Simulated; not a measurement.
# C₂H₆ClO₂Sc: single points with varied inputs, part 2 of 2

Gaussian basis; the settings change from run to run. Earlier steps stand in the parts before.

## (8) wB97M-V/STO-3G

Set apart from the defaults: the search for lower states set to light.

File in.yaml:

```yaml
crystal:
  periodic: [false, false, false]
  atoms:
    - {symbol: C, position_ang: [-2.278980, 1.543579, 0.164354]}
    - {symbol: O, position_ang: [-1.301319, 0.690206, 0.655644]}
    - {symbol: Sc, position_ang: [0.068959, -0.439310, 1.160513]}
    - {symbol: Cl, position_ang: [0.193543, -1.248731, 3.345682]}
    - {symbol: O, position_ang: [1.342527, -0.913374, -0.089146]}
    - {symbol: C, position_ang: [2.239722, -1.197306, -1.108877]}
    - {symbol: H, position_ang: [-2.375865, 2.429586, 0.801934]}
    - {symbol: H, position_ang: [-3.252735, 1.041554, 0.136708]}
    - {symbol: H, position_ang: [-2.038145, 1.877265, -0.851792]}
    - {symbol: H, position_ang: [2.027858, -0.595883, -2.000676]}
    - {symbol: H, position_ang: [3.267127, -0.987640, -0.790467]}
    - {symbol: H, position_ang: [2.184407, -2.255147, -1.389777]}
basis:
  gaussian: {orbitals: STO-3G}
hamiltonian: {xc: {name: wB97M-V}}
scf: {lower_state_search: light}
output: {forces: true}
```

Command:

```console
$ dft run in.yaml --threads 4 --pin off --events-out ev --progress --plain --max-ram 11315MiB
```

The program printed:

```text
Functional definition: wB97M-V
  name "wB97M-V"
  cite "Mardirossian & Head-Gordon, J. Chem. Phys. 144, 214110 (2016) doi:10.1063/1.4952647"
  cite "Becke, J. Chem. Phys. 107, 8554 (1997) doi:10.1063/1.475007"
  cite "Vydrov & Van Voorhis, J. Chem. Phys. 133, 244103 (2010) doi:10.1063/1.3521275"
  # Of w^i u^j: cxij and so on, Table III.
  parameter omega = 0.3/bohr
  parameter cx = 0.15
  parameter cx01 = 1.007
  parameter cx10 = 0.259
  parameter css00 = 0.443
  parameter css04 = -1.437
  parameter css10 = -4.535
  parameter css20 = -3.390
  parameter css43 = 4.278
  parameter cos00 = 1.000
  parameter cos10 = 1.358
  parameter cos20 = 2.924
  parameter cos21 = -8.812
  parameter cos60 = -1.390
  parameter cos61 = 9.142
  parameter b = 6.0
  parameter c = 0.01
  gx(w, u) = 1 - cx + cx01*u + cx10*w
  gss(w, u) = css00 + css04*u^4 + css10*w + css20*w^2 + css43*w^4*u^3
  gos(w, u) = cos00 + cos10*w + (cos20 + cos21*u)*w^2 + (cos60 + cos61*u)*w^6
  exchange = spin_sum(e_x_unif_sr(omega)*gx(b97_w, b97_u_x)) + cx*exact_x_sr(omega) + exact_x_lr(omega)
  correlation = spin_sum(e_c_pw_mod_same_spin*gss(b97_w, b97_u_same))
      + integral(e_c_pw_mod_opposite_spin*gos(b97_w_opposite, b97_u_opposite)) + vv10(b, c)
704 factors; integrals over basis functions are off by at most 9.2e-5 eV
240 factors; integrals over basis functions are off by at most 2.2e-6 eV
mean field evaluation 1: about -39068.1199 eV, gradient 2.7e1 eV
mean field evaluation 2: about -39069.5919 eV, gradient 2.2e1 eV
mean field evaluation 4: about -39070.8281 eV, gradient 1.0e0 eV
mean field evaluation 8: about -39070.7682 eV, gradient 9.4e-3 eV
mean field -39070.76822087 eV, -1435.8242489991 hartree, gradient 4.1e-5 eV, S^2 0.000000; 0 other end points of the search recorded, 0 dependent functions left out
the calculation of the forces begins
reference -39070.76826993 eV, -1435.8242508019 hartree; 36, 36 occupied and 17, 17 virtual orbitals, 704 factors
Total energy: -39070.76826993 eV, -1435.8242508019 hartree
Atom 0 at    -2.278980     1.543579     0.164354 Å, force    -1.217577     1.010092    -0.499434 eV/Å
Atom 1 at    -1.301319     0.690206     0.655644 Å, force     1.248485    -1.096548     0.657556 eV/Å
Atom 2 at     0.068959    -0.439310     1.160513 Å, force     0.032755    -0.226604     0.604607 eV/Å
Atom 3 at     0.193543    -1.248731     3.345682 Å, force    -0.010800     0.066595    -0.181914 eV/Å
Atom 4 at     1.342527    -0.913374    -0.089146 Å, force    -1.139874     0.352124     1.330475 eV/Å
Atom 5 at     2.239722    -1.197306    -1.108877 Å, force     1.117568    -0.405899    -1.157137 eV/Å
Atom 6 at    -2.375865     2.429586     0.801934 Å, force    -0.091405     0.432099     0.231888 eV/Å
Atom 7 at    -3.252735     1.041554     0.136708 Å, force    -0.459947    -0.161211    -0.048234 eV/Å
Atom 8 at    -2.038145     1.877265    -0.851792 Å, force     0.041733     0.179290    -0.421265 eV/Å
Atom 9 at     2.027858    -0.595883    -2.000676 Å, force    -0.031322     0.220761    -0.401995 eV/Å
Atom 10 at     3.267127    -0.987640    -0.790467 Å, force     0.486908     0.083438     0.067832 eV/Å
Atom 11 at     2.184407    -2.255147    -1.389777 Å, force     0.023476    -0.454136    -0.182380 eV/Å
Dipole moment:    -0.043180     0.272449    -0.739846 e Å
```

Run time: 4.4 s. Hardware: 4 threads of Arm Neoverse V2, shared host.

Largest force 1.787 eV/Å, dipole 3.79 D.

## (9) wB97M-V/ANO-RCC-VTZP

in.yaml, as its differences from that of step 8:

```diff
@@ -16,5 +16,4 @@
 basis:
-  gaussian: {orbitals: STO-3G}
+  gaussian: {orbitals: ANO-RCC-VTZP}
 hamiltonian: {xc: {name: wB97M-V}}
-scf: {lower_state_search: light}
 output: {forces: true}
```

Same command.

The program printed:

```text
Functional definition: wB97M-V
  name "wB97M-V"
  cite "Mardirossian & Head-Gordon, J. Chem. Phys. 144, 214110 (2016) doi:10.1063/1.4952647"
  cite "Becke, J. Chem. Phys. 107, 8554 (1997) doi:10.1063/1.475007"
  cite "Vydrov & Van Voorhis, J. Chem. Phys. 133, 244103 (2010) doi:10.1063/1.3521275"
  # Of w^i u^j: cxij and so on, Table III.
  parameter omega = 0.3/bohr
  parameter cx = 0.15
  parameter cx01 = 1.007
  parameter cx10 = 0.259
  parameter css00 = 0.443
  parameter css04 = -1.437
  parameter css10 = -4.535
  parameter css20 = -3.390
  parameter css43 = 4.278
  parameter cos00 = 1.000
  parameter cos10 = 1.358
  parameter cos20 = 2.924
  parameter cos21 = -8.812
  parameter cos60 = -1.390
  parameter cos61 = 9.142
  parameter b = 6.0
  parameter c = 0.01
  gx(w, u) = 1 - cx + cx01*u + cx10*w
  gss(w, u) = css00 + css04*u^4 + css10*w + css20*w^2 + css43*w^4*u^3
  gos(w, u) = cos00 + cos10*w + (cos20 + cos21*u)*w^2 + (cos60 + cos61*u)*w^6
  exchange = spin_sum(e_x_unif_sr(omega)*gx(b97_w, b97_u_x)) + cx*exact_x_sr(omega) + exact_x_lr(omega)
  correlation = spin_sum(e_c_pw_mod_same_spin*gss(b97_w, b97_u_same))
      + integral(e_c_pw_mod_opposite_spin*gos(b97_w_opposite, b97_u_opposite)) + vv10(b, c)
2086 factors; their error is unknown
504 factors; integrals over basis functions are off by at most 7.1e-6 eV
mean field evaluation 1: about -39621.2339 eV, gradient 7.4e1 eV
mean field evaluation 2: about -39604.8961 eV, gradient 1.3e2 eV
mean field evaluation 4: about -39631.8756 eV, gradient 2.5e0 eV
mean field evaluation 8: about -39631.9013 eV, gradient 7.9e-2 eV
mean field evaluation 16: about -39631.9430 eV, gradient 6.9e-4 eV
mean field -39631.94297323 eV, -1456.4470407704 hartree, gradient 8.3e-5 eV, S^2 0.000000; 0 other end points of the search recorded, 0 dependent functions left out
the calculation of the forces begins
reference -39631.94311544 eV, -1456.4470459964 hartree; 36, 36 occupied and 261, 261 virtual orbitals, 2086 factors
Total energy: -39631.94311544 eV, -1456.4470459964 hartree
Relativity: scalar
Atom 0 at    -2.278980     1.543579     0.164354 Å, force    -0.354614     0.299494    -0.159911 eV/Å
Atom 1 at    -1.301319     0.690206     0.655644 Å, force     0.154904    -0.135039     0.078457 eV/Å
Atom 2 at     0.068959    -0.439310     1.160513 Å, force     0.001010    -0.009034     0.023460 eV/Å
Atom 3 at     0.193543    -1.248731     3.345682 Å, force     0.005235    -0.034854     0.093549 eV/Å
Atom 4 at     1.342527    -0.913374    -0.089146 Å, force    -0.141762     0.044917     0.162050 eV/Å
Atom 5 at     2.239722    -1.197306    -1.108877 Å, force     0.324323    -0.112241    -0.351148 eV/Å
Atom 6 at    -2.375865     2.429586     0.801934 Å, force     0.016204    -0.103458    -0.073449 eV/Å
Atom 7 at    -3.252735     1.041554     0.136708 Å, force     0.116171     0.054709     0.003321 eV/Å
Atom 8 at    -2.038145     1.877265    -0.851792 Å, force    -0.022151    -0.041383     0.117422 eV/Å
Atom 9 at     2.027858    -0.595883    -2.000676 Å, force     0.019900    -0.066140     0.105916 eV/Å
Atom 10 at     3.267127    -0.987640    -0.790467 Å, force    -0.121479    -0.020625    -0.034401 eV/Å
Atom 11 at     2.184407    -2.255147    -1.389777 Å, force     0.002258     0.123656     0.034734 eV/Å
Dipole moment:    -0.041065     0.258926    -0.703204 e Å
```

It took 44 s on 4 threads of Arm Neoverse V2, shared host; peak memory 2.1 GiB.

Largest force 0.491 eV/Å, dipole 3.60 D.

## (10) The runs in one table

| level | charge | multiplicity | geometry | functions | energy (eV) | time |
| --- | --- | --- | --- | --- | --- | --- |
| revPBE/pcseg-2 | 0 | 1 | relaxed | 294 | -39491.175 | 3.6 s |
| rPW86-PBE/cc-pVDZ | 0 | 1 | relaxed | 147 | -39531.451 | 4.9 s |
| PBE0/def2-TZVP | 0 | 3 | shaken | 242 | -39474.770 | 9 s |
| wB97M-V/def2-SVP | 0 | 1 | shaken | 135 | -39478.004 | 5.5 s |
| CAM-B3LYP/x2c-TZVPPall | 0 | 1 | relaxed | 314 | -39635.502 | 22 s |
| PBE-QIDH/6-31G | 0 | 1 | relaxed | 90 | -39461.232 | 4.7 s |
| wB97M-V/STO-3G | 0 | 1 | relaxed | 53 | -39070.768 | 4.4 s |
| wB97M-V/ANO-RCC-VTZP | 0 | 1 | relaxed | 297 | -39631.943 | 44 s |

## (11) Summary of results

What follows sums up all 2 parts.

| quantity | value |
| --- | --- |
| runs | 8 |
| quickest | revPBE/pcseg-2, 3.6 s |
| slowest | wB97M-V/ANO-RCC-VTZP, 44 s |
| spread of total energies, same state and geometry | 564.7 eV |
| dipole, same state and geometry | 3.60 to 4.84 D |

What this shows: wB97M-V/ANO-RCC-VTZP took 12 times as long as revPBE/pcseg-2. The jobs differ in tasks and options as well as level. The totals spread over 565 eV; they can't be compared across methods or bases. Some of these runs are scalar-relativistic and others not, which shifts the totals of all-electron atoms past neon by several eV an atom and more; core potentials, where a basis has them, take the core out of the total altogether. At the PBE0-D4/def2-TZVP geometry and in the same state, the sound runs without point charges leave forces up to 1.79 eV/Å (wB97M-V/STO-3G). At that geometry and state the dipole changes by 34 % between the lowest and highest value.
